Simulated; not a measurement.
# AlGaAs2: other elements on the same sites

The structure type of AlGaAs2 is kept and its elements are changed: Al → B, Ga → In. Wanted are volume, gap and formation energy of each.

Method: DFT PBE, scalar-relativistic, plane waves, PAW.

2 further runs of the same task are left out: 1 that didn't finish, 1 set aside as unsound or not needed.

## 1. Starting point

It takes space group R3m (No. 160, trigonal). Conventional cell: a = 4.057 Å, b = 4.057 Å, c = 19.872 Å, α = 90.00°, β = 90.00°, γ = 120.00°. Around Al (site symmetry 3m) lie 4 As at 2.48 Å. Ga (site symmetry 3m) has 4 As at 2.49 Å as nearest neighbours. As (site symmetry 3m) is surrounded by 1 Al at 2.48 Å and 3 Ga at 2.49 Å. As (site symmetry 3m) is surrounded by 3 Al at 2.48 Å and 1 Ga at 2.49 Å.

Coordinates:

```cif
data_structure
_symmetry_space_group_name_H-M 'R3m:H'
_symmetry_Int_Tables_number 160
_cell_length_a 4.0572
_cell_length_b 4.0572
_cell_length_c 19.8717
_cell_angle_alpha 90.000
_cell_angle_beta 90.000
_cell_angle_gamma 120.000
_cell_volume 283.28
loop_
_atom_site_label
_atom_site_type_symbol
_atom_site_symmetry_multiplicity
_atom_site_Wyckoff_symbol
_atom_site_fract_x
_atom_site_fract_y
_atom_site_fract_z
_atom_site_occupancy
Al1 Al 3 a 0.00000 0.00000 0.00027 1
Ga1 Ga 3 a 0.33333 0.66667 0.16650 1
As1 As 3 a 0.66667 0.33333 0.20869 1
As2 As 3 a 0.33333 0.66667 0.04121 1
```

It goes back to an entry of the Materials Project, which need not be the stable form.

This cell was relaxed beforehand with the same method: volume 23.61 Å³/atom, gap on the mesh 0.68 eV.

## 2. Swap Al → B, Ga → In

InBAs2 starts from the relaxed positions of AlGaAs2, with all lengths scaled by 0.977, a guess from tabulated radii.

## 3. Probe: one point at the start (InBAs2)

File input.yaml:

```yaml
crystal:
  lattice:
    - [1.9809651796, 1.1437107797, 6.4683971648]
    - [-1.9809651796, 1.1437107797, 6.4683971648]
    - [0.0, -2.2874215594, 6.4683971647]
  atoms:
    - { symbol: B, position: [0.9997345872, 0.9997345872, 0.9997345872] }
    - { symbol: In, position: [0.5001661657, 0.5001661657, 0.5001661657] }
    - { symbol: As, position: [0.124638629, 0.124638629, 0.124638629] }
    - { symbol: As, position: [0.6254616182, 0.6254616182, 0.6254616182] }
basis:
  ecutwfc: 420
kpoints:
  mp_grid: { grid: [6, 6, 6] }
hamiltonian:
  xc: pbe
scf:
  occupations: { method: gaussian, width: 0.1 }
output:
  forces: true
  stress: true
  eigenvalues: true
```

Run with:

```sh
$ dft run input.yaml --threads 1 --pin off --max-ram 2560MiB --backend cpu --events-out ev --progress --plain --runs-dir out
```

The log of the run, shortened:

```text
Warning: RAYON_NUM_THREADS=1 ignored (pool sized by the plan → 1); use --threads N
[...]
Pseudopotentials: kind: paw
Pseudopotential: B, paw, valence charge 3, recommended cutoff 420 eV (normal), B.paw
Pseudopotential: In, paw, valence charge 13, recommended cutoff 420 eV (normal), In.paw
Pseudopotential: As, paw, valence charge 15, recommended cutoff 420 eV (normal), As.paw
Functional definition: PBE
[...]
Crystal: 4 atoms, lattice volume = 87.931 Å³
Basis set: ecut = 420 eV, 1731 PW (Γ), FFT grids on a1−a3, a2−a3, a3, exchange–correlation on 54×54×96 points (8 copies of the dense FFT grid, shifted against one another)
Bands: 28, of which v1, the nominal top of the filled ones, is band 23 counted from 1 (22 counted from 0)
[...]
SCF converged after 7 iterations
Free energy (F): -15463.834194 eV
[...]
E sigma→0 (E₀):  -15463.833775 eV
Entropy (-TS):   -0.000838 eV (-0.209 meV/atom)
Fermi energy:    8.300205 eV
[...]
--- Forces (eV/Å), atoms counted from 1 ---
  atom   1  B      0.00000000    -0.00000000     0.33448319
  atom   2  In     0.00000000     0.00000000    -0.39726839
  atom   3  As     0.00000000     0.00000000    -3.66118054
  atom   4  As     0.00000000    -0.00000000     3.72399032
[...]
--- Stress (GPa, compression-positive) ---
        3.382283       0.000000       0.000000
        0.000000       3.382283       0.000000
        0.000000       0.000000       2.949019
  P = ⅓ Tr σ = 3.2379 GPa (32.379 kbar)
--- Band table (eV; the first three rows and the last of 32) ---
[...]
```

Run time: 9.9 s. Hardware: 1 thread of AMD EPYC 7R43 (Zen 3), shared host; peak memory 0.4 GiB.

From the probe: pressure 3.2 GPa, largest force 3.72 eV/Å, gap on this mesh none (metal). With stress or forces this large, a rough relaxation on a coarse mesh goes ahead of the careful one.

[end of part 1 of 3]
